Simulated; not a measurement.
# InSe: W on a In site, part 2 of 4

What does W on a In site do to the electrons of InSe? The defect is relaxed in a supercell and its densities are compared with the perfect crystal's.

DFT PBE, scalar-relativistic, plane waves, PAW.

**3. Relaxing the defect cell**


input.yaml reads:

```yaml
crystal:
  lattice:
    - [8.094659, 0.0, 0.0]
    - [-4.047329, 7.01018, 0.0]
    - [0.0, 0.0, 18.052065]
  atoms:
    - { symbol: W, position: [-0.0063288582, -0.0034432283, 0.579874543], spin: 0.5 }
    - { symbol: In, position: [0.0, 0.5, 0.577394] }
    - { symbol: In, position: [0.5, 0.0, 0.577394] }
    - { symbol: In, position: [0.5, 0.5, 0.577394] }
    - { symbol: In, position: [0.0010761006, 3.7253e-05, 0.4237489933] }
    - { symbol: In, position: [0.0, 0.5, 0.422606] }
    - { symbol: In, position: [0.5, 0.0, 0.422606] }
    - { symbol: In, position: [0.5, 0.5, 0.422606] }
    - { symbol: In, position: [0.166667, 0.333333, 0.92261] }
    - { symbol: In, position: [0.166667, 0.833333, 0.92261] }
    - { symbol: In, position: [0.666667, 0.333333, 0.92261] }
    - { symbol: In, position: [0.666667, 0.833333, 0.92261] }
    - { symbol: In, position: [0.166667, 0.333333, 0.07739] }
    - { symbol: In, position: [0.166667, 0.833333, 0.07739] }
    - { symbol: In, position: [0.666667, 0.333333, 0.07739] }
    - { symbol: In, position: [0.666667, 0.833333, 0.07739] }
    - { symbol: Se, position: [0.333333, 0.166667, 0.853] }
    - { symbol: Se, position: [0.333333, 0.666667, 0.853] }
    - { symbol: Se, position: [0.833333, 0.166667, 0.853] }
    - { symbol: Se, position: [0.833333, 0.666667, 0.853] }
    - { symbol: Se, position: [0.333333, 0.166667, 0.147] }
    - { symbol: Se, position: [0.333333, 0.666667, 0.147] }
    - { symbol: Se, position: [0.833333, 0.166667, 0.147] }
    - { symbol: Se, position: [0.833333, 0.666667, 0.147] }
    - { symbol: Se, position: [0.1736685507, 0.3405758707, 0.6477884903], spin: 0.5 }
    - { symbol: Se, position: [0.1678764496, 0.8335410161, 0.6464156532], spin: 0.5 }
    - { symbol: Se, position: [0.666667, 0.333333, 0.647016] }
    - { symbol: Se, position: [0.6735730244, 0.8425016217, 0.6489660926], spin: 0.5 }
    - { symbol: Se, position: [0.166667, 0.333333, 0.352984] }
    - { symbol: Se, position: [0.166667, 0.833333, 0.352984] }
    - { symbol: Se, position: [0.666667, 0.333333, 0.352984] }
    - { symbol: Se, position: [0.666667, 0.833333, 0.352984] }
magnetization:
  spin_polarized: true
basis:
  ecutwfc: 420
  fft_grid_basis: typed
kpoints:
  mp_grid: { grid: [3, 3, 1] }
hamiltonian:
  xc: pbe
  pseudopotentials: { kind: paw }
scf:
  occupations: { method: gaussian, width: 0.05 }
output:
  forces: true
  stress: false
  eigenvalues: false
  bader: false
  write_density: false
  volumetric_format: npy
  populations: true
relax:
  adjacent_minimum: "off"
  max_steps: 30
  f_tol: 0.05
```

The run is started by

```bash
$ dft run input.yaml --threads 4 --pin off --max-ram 10240MiB --backend cpu --events-out ev --progress --plain --runs-dir out
```

The program printed:

```text
settings of this run that can trade accuracy for cost: output.eigenvalues: false. Do not mix this run's numbers with those of runs without the same settings; the input reference describes each key
Warning: RAYON_NUM_THREADS=4 ignored (pool sized by the plan → 4); use --threads N
Engine: dft, aarch64-unknown-linux-gnu
Pseudopotentials: kind: paw
Pseudopotential: W, paw, valence charge 14, recommended cutoff 420 eV (normal), W.paw
Pseudopotential: In, paw, valence charge 13, recommended cutoff 420 eV (normal), In.paw
Pseudopotential: Se, paw, valence charge 16, recommended cutoff 420 eV (normal), Se.paw
Functional definition: PBE
  parameter kappa = 0.804
  parameter beta = 0.06672455060314922
  exchange = pbe_x(kappa = kappa, mu = beta*pi^2/3)
  correlation = pbe_c(beta = beta)
Crystal: 32 atoms, lattice volume = 1024.365 Å³
Basis set: ecut = 420 eV, 20083 PW (Γ), exchange–correlation on 120×120×250 points (8 copies of the dense FFT grid, shifted against one another)
Bands: 281, of which v1, the nominal top of the filled ones, is band 233 counted from 1 (232 counted from 0)
Symmetry: 1 space group operations
Space group: P1 (ITA 1), of the structure as read, at distance tolerance 1.0e-4 Å
Magnetic group: BNS 1.1 (UNI 1), of the structure as read, at distance tolerance 1.0e-4 Å
k-points: 5 of 9 (time reversal used)
Non-local potential: W, projectors of the file, l = 0: 3, l = 1: 2, l = 2: 2, l = 3: 1
Non-local potential: In, projectors of the file, l = 0: 2, l = 1: 2, l = 2: 2, l = 3: 2
Non-local potential: Se, projectors of the file, l = 0: 2, l = 1: 2, l = 2: 3, l = 3: 1
PAW form: soft (Blöchl's): semilocal exchange-correlation on the pseudo side does not see the compensation charge
PAW one-centre angular grid: W, 590 points (default); XC on 64 Gauss nodes
PAW one-centre angular grid: In, 590 points (default); XC on 64 Gauss nodes
PAW one-centre angular grid: Se, 590 points (default); XC on 64 Gauss nodes
Starting moments: Σ|m| = 2 μB on 4 of 32 sites
Initial wavefunctions: pseudopotential atomic-orbital guess
Functional: x = pbe(κ = 0.804, μ = 0.2195149727645171), c = pbe(β = 0.06672455060314922)
SCF iter   1: F=—  HF=-181875.396353 eV  |F-HF|=—  |Δ(HF+E_count)|=         —  Δρ=1.69e-2 (↑1.69e-2 ↓1.57e-2)  dr2=4.50e1  dr2_m=7.91e-2  M=0.502 μB ∫|m|=0.979 μB  β_m=0.30  ethr=3.10e-3  ⟨swp⟩=6.0  Hψ=9945  notcnv=0  defer=8
Mixer restart at iter 1: flushing history
preconditioner: auto → Kerker (q_TF=auto, 2.392 Å⁻¹)  [metal: Δε(μ)=0.042 eV  Ē_g=13.609 eV  σ=0.050 eV  W_gap=0.43  n_scr=222 (ndim 8)  ℏωp=20.0 eV  f_vac=0.115  D(μ)=12.35/eV (n_scr^D=50)]
spin=Collinear: Kerker preconditioning applied to the charge; magnetization (m = ρ↑ − ρ↓) channel mixes plain (no charge-response kernel on spin).
SCF iter   2: F=—  HF=-181873.301614 eV  |F-HF|=—  |Δ(HF+E_count)|=    2.09e0  Δρ=1.29e-2 (↑1.29e-2 ↓1.20e-2)  dr2=2.86e1  dr2_m=4.46e-2  M=0.514 μB ∫|m|=0.842 μB  β_m=0.65  ethr=3.10e-3  ⟨swp⟩=2.0  Hψ=3328  notcnv=0  defer=370
SCF iter   3: F=—  HF=-181869.940814 eV  |F-HF|=—  |Δ(HF+E_count)|=    3.36e0  Δρ=3.52e-3 (↑3.52e-3 ↓3.03e-3)  dr2=3.59e0  dr2_m=2.88e-3  M=0.584 μB ∫|m|=0.661 μB  β_m=0.76  ethr=3.10e-3  ⟨swp⟩=2.8  Hψ=3913  notcnv=0  defer=382
SCF iter   4: F=—  HF=-181869.824027 eV  |F-HF|=—  |Δ(HF+E_count)|=   1.17e-1  Δρ=2.34e-3 (↑2.34e-3 ↓2.00e-3)  dr2=1.43e0  dr2_m=7.86e-3  M=0.808 μB ∫|m|=0.849 μB  β_m=0.86  ethr=7.73e-4  ⟨swp⟩=2.8  Hψ=4731  notcnv=0  defer=402
SCF iter   5: F=—  HF=-181869.788067 eV  |F-HF|=—  |Δ(HF+E_count)|=   3.60e-2  Δρ=2.08e-3 (↑1.54e-3 ↓2.08e-3)  dr2=8.27e-1  dr2_m=1.95e-2  M=1.207 μB ∫|m|=1.245 μB  β_m=0.90  ethr=3.07e-4  ⟨swp⟩=2.0  Hψ=4928  notcnv=0  defer=402
SCF iter   6: F=—  HF=-181869.806977 eV  |F-HF|=—  |Δ(HF+E_count)|=   1.89e-2  Δρ=1.05e-3 (↑1.05e-3 ↓9.17e-4)  dr2=4.25e-1  dr2_m=2.73e-3  M=1.378 μB ∫|m|=1.521 μB  β_m=0.95  ethr=1.78e-4  ⟨swp⟩=2.5  Hψ=4333  notcnv=0  defer=404
SCF iter   7: F=—  HF=-181870.086798 eV  |F-HF|=—  |Δ(HF+E_count)|=         —  Δρ=5.29e-3 (↑5.29e-3 ↓4.84e-3)  dr2=3.19e-1  dr2_m=2.05e-1  M=2.778 μB ∫|m|=2.945 μB  β_m=1.00  ethr=9.14e-5  ⟨swp⟩=2.1  Hψ=3278  notcnv=0  defer=399  κ⁻¹=2.6e-4(r=5)
SCF iter   8: F=—  HF=-181870.152987 eV  |F-HF|=—  |Δ(HF+E_count)|=   6.62e-2  Δρ=1.66e-3 (↑1.66e-3 ↓1.13e-3)  dr2=2.49e-1  dr2_m=3.34e-3  M=2.921 μB ∫|m|=3.188 μB  β_m=0.95  ethr=1.08e-5  ⟨swp⟩=3.0  Hψ=7122  notcnv=0  defer=418
SCF iter   9: F=—  HF=-181870.024331 eV  |F-HF|=—  |Δ(HF+E_count)|=   1.29e-1  Δρ=4.75e-4 (↑4.66e-4 ↓4.75e-4)  dr2=8.84e-2  dr2_m=7.81e-4  M=2.925 μB ∫|m|=3.222 μB  β_m=0.97  ethr=1.08e-5  ⟨swp⟩=3.0  Hψ=5495  notcnv=0  defer=419
SCF iter  10: F=—  HF=-181870.025124 eV  |F-HF|=—  |Δ(HF+E_count)|=   7.93e-4  Δρ=2.89e-4 (↑2.89e-4 ↓2.49e-4)  dr2=6.38e-2  dr2_m=1.83e-4  M=2.939 μB ∫|m|=3.255 μB  β_m=0.99  ethr=1.08e-5  ⟨swp⟩=2.0  Hψ=3848  notcnv=0  defer=419
SCF iter  11: F=—  HF=-181870.021707 eV  |F-HF|=—  |Δ(HF+E_count)|=   3.42e-3  Δρ=2.33e-4 (↑2.33e-4 ↓1.71e-4)  dr2=4.24e-2  dr2_m=5.73e-5  M=2.954 μB ∫|m|=3.271 μB  β_m=0.95  ethr=1.08e-5  ⟨swp⟩=1.9  Hψ=2865  notcnv=0  defer=419
SCF iter  12: F=—  HF=-181870.016373 eV  |F-HF|=—  |Δ(HF+E_count)|=   5.33e-3  Δρ=2.12e-4 (↑1.80e-4 ↓2.12e-4)  dr2=2.01e-2  dr2_m=9.51e-5  M=2.975 μB ∫|m|=3.295 μB  β_m=0.97  ethr=9.11e-6  ⟨swp⟩=2.0  Hψ=4493  notcnv=0  defer=419
SCF iter  13: F=—  HF=-181870.013972 eV  |F-HF|=—  |Δ(HF+E_count)|=   2.40e-3  Δρ=1.42e-4 (↑1.42e-4 ↓1.23e-4)  dr2=9.38e-3  dr2_m=5.02e-5  M=2.984 μB ∫|m|=3.295 μB  β_m=0.91  ethr=4.33e-6  ⟨swp⟩=2.0  Hψ=4677  notcnv=0  defer=416
SCF iter  14: F=—  HF=-181870.011848 eV  |F-HF|=—  |Δ(HF+E_count)|=   2.12e-3  Δρ=1.56e-4 (↑1.12e-4 ↓1.56e-4)  dr2=4.51e-3  dr2_m=4.73e-5  M=2.990 μB ∫|m|=3.294 μB  β_m=0.95  ethr=2.02e-6  ⟨swp⟩=2.0  Hψ=4523  notcnv=0  defer=416
SCF iter  15: F=—  HF=-181870.011946 eV  |F-HF|=—  |Δ(HF+E_count)|=   9.81e-5  Δρ=7.80e-5 (↑6.34e-5 ↓7.80e-5)  dr2=2.30e-3  dr2_m=1.41e-5  M=2.995 μB ∫|m|=3.304 μB  β_m=0.94  ethr=9.70e-7  ⟨swp⟩=2.1  Hψ=4949  notcnv=0  defer=411
SCF iter  16: F=—  HF=-181870.011841 eV  |F-HF|=—  |Δ(HF+E_count)|=   1.05e-4  Δρ=6.64e-5 (↑6.64e-5 ↓3.98e-5)  dr2=1.08e-3  dr2_m=5.79e-6  M=2.997 μB ∫|m|=3.305 μB  β_m=0.97  ethr=4.94e-7  ⟨swp⟩=2.0  Hψ=5066  notcnv=0  defer=411
SCF iter  17: F=—  HF=-181870.011873 eV  |F-HF|=—  |Δ(HF+E_count)|=   3.25e-5  Δρ=2.68e-5 (↑2.68e-5 ↓2.60e-5)  dr2=7.18e-4  dr2_m=2.26e-7  M=2.997 μB ∫|m|=3.306 μB  β_m=0.89  ethr=2.32e-7  ⟨swp⟩=2.0  Hψ=4973  notcnv=0  defer=411
SCF iter  18: F=—  HF=-181870.011809 eV  |F-HF|=—  |Δ(HF+E_count)|=   6.45e-5  Δρ=2.75e-5 (↑2.75e-5 ↓2.21e-5)  dr2=2.69e-4  dr2_m=8.45e-7  M=2.997 μB ∫|m|=3.306 μB  β_m=0.94  ethr=1.54e-7  ⟨swp⟩=2.0  Hψ=4972  notcnv=0  defer=411
SCF iter  19: F=—  HF=-181870.011801 eV  |F-HF|=—  |Δ(HF+E_count)|=   8.00e-6  Δρ=1.48e-5 (↑1.45e-5 ↓1.48e-5)  dr2=1.00e-4  dr2_m=2.17e-7  M=2.997 μB ∫|m|=3.307 μB  β_m=0.97  ethr=5.79e-8  ⟨swp⟩=2.0  Hψ=4976  notcnv=0  defer=411
SCF iter  20: F=-181870.011761 eV  HF=-181870.011809 eV  |F-HF|=4.80e-5  |Δ(HF+E_count)|=   7.97e-6  Δρ=2.02e-5 (↑2.02e-5 ↓1.14e-5)  dr2=5.45e-5  dr2_m=3.72e-7  M=2.998 μB ∫|m|=3.307 μB  ethr=1.34e-8  ⟨swp⟩=2.0  Hψ=8038  notcnv=0
SCF 1 converged in 20 iterations: F = -181870.011761 eV  dr2 = 5.45e-5
relax step   1: F+E_penalty+E_count = -181870.01176093 eV  Δ(F+E_penalty+E_count) = +0.000e0 eV  max|allowed force component| = 2.127e0 eV/Å  Δτ_max = 0.0000 Å  (20 SCF iters, dr2 threshold 6.25e-5 eV, accepted)
[... 15 lines left out ...]
relax step   2: F+E_penalty+E_count = -181870.67437057 eV  Δ(F+E_penalty+E_count) = -6.626e-1 eV  max|allowed force component| = 6.266e-1 eV/Å  Δτ_max = 0.1949 Å  (7 SCF iters, dr2 threshold 1.00e-4 eV, accepted)
[... 10 lines left out ...]
relax step   3: F+E_penalty+E_count = -181870.83300312 eV  Δ(F+E_penalty+E_count) = -1.586e-1 eV  max|allowed force component| = 3.597e-1 eV/Å  Δτ_max = 0.2000 Å  (7 SCF iters, dr2 threshold 2.45e-5 eV, accepted)
[... 11 lines left out ...]
relax step   4: F+E_penalty+E_count = -181870.85890814 eV  Δ(F+E_penalty+E_count) = -2.591e-2 eV  max|allowed force component| = 6.885e-2 eV/Å  Δτ_max = 0.1135 Å  (7 SCF iters, dr2 threshold 1.12e-5 eV, accepted)
[... 11 lines left out ...]
relax step   5: F+E_penalty+E_count = -181870.86145950 eV  Δ(F+E_penalty+E_count) = -2.551e-3 eV  max|allowed force component| = 2.364e-2 eV/Å  Δτ_max = 0.0222 Å  (8 SCF iters, accepted)
SCF converged after 8 iterations
Magnetization: 2.9472 μB (233.9736 up, 231.0264 down)
Absolute magnetization: 3.1134 μB (∫|ρ↑−ρ↓|, with the PAW one-centre terms)
Spin contamination: 0.0364 ħ² per cell (⟨S²⟩ above its minimum at these occupations)
Per-site moments (μB) at R_I (Å): [(1.2396153358245048, 1.0012288519905865), (0.04151001100475932, 1.1011362221710366), (0.04146591834916157, 1.1012530696717513), (0.04143472943713703, 1.10119984812969), (-0.0013968189376622302, 1.1330263259841282), (0.010341533066727731, 1.0900567608892229), (0.01031313545820299, 1.090066539103197), (0.010286984912158223, 1.0900012734872517), (0.0007550111607164251, 1.1021216334279869), (0.0007554020426128246, 1.1021419564317427), (0.0009262421878137654, 1.1017467887130197), (0.0007549283671417878, 1.102088568533803), (0.0007852366395248976, 1.1011799076661746), (0.0007877460867045687, 1.1011974846776138), (0.0008010390293079815, 1.1015554122434141), (0.0007835222339527102, 1.1012433338315364), (0.0013728613290479937, 1.1018460129429584), (0.001432860101559602, 1.10288259137829), (0.0013788743905656672, 1.1017467887130197), (0.0013753054140458582, 1.1017508676181875), (0.0007070372636406367, 1.1011799076661746), (0.0006178384467444766, 1.1014125191747768), (0.0007020344265820449, 1.1012319720431247), (0.0007040484388623255, 1.1012095967137088), (-0.000788487751820103, 1.0012808006520388), (-0.0006989143091330198, 1.0012288519905865), (0.0033453905965351014, 1.1011362221710366), (-0.0008733713023366007, 1.001752984761166), (0.01956569726167485, 1.0900567608892229), (0.019570813161564168, 1.090066539103197), (0.03240682892375021, 1.1007073594023085), (0.019641596532154516, 1.0900012734872517)]
Free energy (F): -181870.861460 eV
Harris-Foulkes:  -181870.861460 eV  (|F-HF|=2.76e-9)
Internal energy: -181870.858208 eV  (E = F + TS)
E sigma→0 (E₀):  -181870.859834 eV
Entropy (-TS):   -0.003251 eV (-0.102 meV/atom)
Fermi energy:    6.674794 eV
--- Per-component energies (eV) ---
  E_band       = -7985.378017
  E_kinetic    = 5973.998148
  E_local      = -67454.818353  (includes V_loc(G=0)·N_el)
  E_nonlocal   = -4020.202427
  E_hartree    = 30986.967415
  E_xc         = -5153.895415
  E_vxc        = -3284.812392  (∫ρ·V_xc dr)
  E_paw        = -101468.022929  (= ΣΔE_a)
  E_vpaw       = -1173.469459  (= ΣTr[D̂ρ^β])
  E_aug_tail   = -0.009266  (compensation charges beyond the density's cutoff)
  E_ewald      = -40734.875380
  E_smearing   = -0.003251  (= −TS)
  E_closure    = -0.000000  (closes the sum)
  Σ components = -181870.861460   (vs F -181870.861460, Δ=0.00e0)
--- Forces (eV/Å), atoms counted from 1 ---
  atom   1  W     -0.00329296    -0.00358061    -0.02364501
  atom   2  In     0.00418848     0.00324789    -0.00000739
  atom   3  In    -0.00195431    -0.00414904    -0.00010857
  atom   4  In    -0.00567531    -0.00089474     0.00026385
  atom   5  In     0.00068702     0.00051667     0.01937697
  atom   6  In    -0.00941289    -0.00457597     0.00171891
  atom   7  In    -0.00070041     0.01074562     0.00303883
  atom   8  In     0.00896041    -0.00730980     0.00198064
  atom   9  In     0.00215341     0.01541876    -0.00667695
  atom  10  In     0.01383652    -0.00612125    -0.00701295
  atom  11  In    -0.00218731    -0.00062036     0.00310055
  atom  12  In    -0.01377370    -0.00835741    -0.00595469
  atom  13  In    -0.00212886    -0.01794498     0.00115444
  atom  14  In    -0.01613856     0.00740772     0.00096705
  atom  15  In     0.00196200     0.00059433     0.01072462
  atom  16  In     0.01608384     0.00985275     0.00218941
  atom  17  Se    -0.00490432    -0.00249016     0.00151071
  atom  18  Se    -0.00028172     0.00049521     0.00356044
  atom  19  Se     0.00595811    -0.00187649     0.00191680
  atom  20  Se     0.00132389     0.00679534     0.00177806
  atom  21  Se     0.00554644     0.00296467     0.00027422
  atom  22  Se     0.00036028    -0.00043521    -0.00599048
  atom  23  Se    -0.00641852     0.00216594     0.00039363
  atom  24  Se    -0.00122428    -0.00734425     0.00042149
  atom  25  Se     0.00119418     0.00800556     0.00346982
  atom  26  Se     0.00683209    -0.00288390     0.00491740
  atom  27  Se    -0.00052290    -0.00078487     0.00513987
  atom  28  Se    -0.00015542     0.00091824     0.00241111
  atom  29  Se    -0.00043273     0.00575780    -0.00758406
  atom  30  Se     0.00490406    -0.00410584    -0.00859075
  atom  31  Se     0.00047363     0.00066423     0.00343783
  atom  32  Se    -0.00525896    -0.00207573    -0.00820413
  max |Σ_I F_I| component: 2.83e-5 eV/Å
--- Relaxed structure (5 steps of the walk, 5 accepted, 0 SCFs on fresh bases) ---
  F+E_penalty+E_count = -181870.86145950 eV   max|allowed force component| = 2.364e-2 eV/Å
  atoms:
    - { symbol: W, position: [6.868668208304698e-5, 0.0006425844400492104, 0.5999728525699749] }
    - { symbol: In, position: [-0.010857409912442273, 0.49479433184820837, 0.5714392366728217] }
    - { symbol: In, position: [0.5064123003313562, 0.011989518789748755, 0.5714686084064655] }
    - { symbol: In, position: [0.506473306492031, 0.495257600395541, 0.5714870035743076] }
    - { symbol: In, position: [0.00044952160922933363, 0.000672731701901564, 0.4446872101494086] }
    - { symbol: In, position: [-0.0003497500266403941, 0.5001312286937285, 0.41540113850213667] }
    - { symbol: In, position: [0.5011455725467691, 0.001584757161627237, 0.4154123586522142] }
    - { symbol: In, position: [0.5011532839609286, 0.5003507661040686, 0.4154310571208878] }
    - { symbol: In, position: [0.16658133576617234, 0.3333824359437474, 0.9225016694429748] }
    - { symbol: In, position: [0.1665992482365824, 0.8333421366437331, 0.9225039069902429] }
    - { symbol: In, position: [0.666697247349427, 0.3334058669704696, 0.9222823231801885] }
    - { symbol: In, position: [0.6666422370244325, 0.8334012036003545, 0.9224939688681374] }
    - { symbol: In, position: [0.16740585722031667, 0.33457987663308386, 0.07878538093430064] }
    - { symbol: In, position: [0.16739644249610444, 0.8331527646430634, 0.07878566849718989] }
    - { symbol: In, position: [0.666820106211681, 0.33358605537843106, 0.07844118290644786] }
    - { symbol: In, position: [0.665848608181022, 0.8330782793205039, 0.07877648904025224] }
    - { symbol: Se, position: [0.3331834653206928, 0.1666570457571931, 0.850721659090022] }
    - { symbol: Se, position: [0.3332934868207361, 0.666708357435324, 0.8505222508121633] }
    - { symbol: Se, position: [0.8333393427568391, 0.1666411641134832, 0.8506740387520644] }
    - { symbol: Se, position: [0.8333350981490988, 0.6668310898982938, 0.8506858463215673] }
    - { symbol: Se, position: [0.3334347216251582, 0.16688443454834662, 0.15001138583661744] }
    - { symbol: Se, position: [0.3335208495644536, 0.6669332513418843, 0.15104537789457367] }
    - { symbol: Se, position: [0.8336014561631105, 0.16688899186539102, 0.14996937865007504] }
    - { symbol: Se, position: [0.8336110027620511, 0.667055134153648, 0.14997681720673167] }
    - { symbol: Se, position: [0.1637774785501597, 0.32702287968194643, 0.6448780719005701] }
    - { symbol: Se, position: [0.16352964235297712, 0.8375651279392679, 0.6446839349405354] }
    - { symbol: Se, position: [0.6672298770320322, 0.3339978043177553, 0.65042887462286] }
    - { symbol: Se, position: [0.6737358241139193, 0.8372714053987471, 0.6451198111554035] }
    - { symbol: Se, position: [0.15857173749682527, 0.3164524964819702, 0.35459276821517527] }
    - { symbol: Se, position: [0.15848651232921368, 0.8428270889556908, 0.3546588389326183] }
    - { symbol: Se, position: [0.6672117781171343, 0.3339928256288085, 0.34339336238554846] }
    - { symbol: Se, position: [0.684851399776546, 0.8427962974139906, 0.35451330017552396] }
--- Löwdin populations: 32 sites ---
  site symbol       q [e]    m [muB]
     0      W     13.4218     2.0933
     1     In     12.8202     0.1393
     2     In     12.8202     0.1391
     3     In     12.8201     0.1390
     4     In     12.9099     0.0444
     5     In     12.7470     0.0207
     6     In     12.7470     0.0207
     7     In     12.7470     0.0206
     8     In     12.7588     0.0021
     9     In     12.7588     0.0021
    10     In     12.7591     0.0023
    11     In     12.7588     0.0021
    12     In     12.7595     0.0028
    13     In     12.7595     0.0028
    14     In     12.7624     0.0022
    15     In     12.7595     0.0028
    16     Se     16.1974     0.0021
    17     Se     16.2007     0.0015
    18     Se     16.1971     0.0021
    19     Se     16.1972     0.0021
    20     Se     16.1864     0.0009
    21     Se     16.1866     0.0006
    22     Se     16.1867     0.0009
    23     Se     16.1867     0.0009
    24     Se     16.1542     0.0133
    25     Se     16.1541     0.0134
    26     Se     16.1765     0.0035
    27     Se     16.1543     0.0131
    28     Se     16.1875     0.0338
    29     Se     16.1875     0.0338
    30     Se     16.1818     0.0502
    31     Se     16.1874     0.0339
  spilling = 0.002083 (of n_electrons = 465.000000)
settings of this run that can trade accuracy for cost: output.eigenvalues: false. Do not mix this run's numbers with those of runs without the same settings; the input reference describes each key
```

It took 12 min on 4 threads of Arm Neoverse V2, shared host; peak memory 5.8 GiB.

```csv
step,energy from step 1 (eV),largest force component (eV/Å)
1,0.000,2.127
2,-0.663,0.627
3,-0.821,0.360
4,-0.847,0.069
5,-0.850,0.024
```

[end of part 2 of 4]
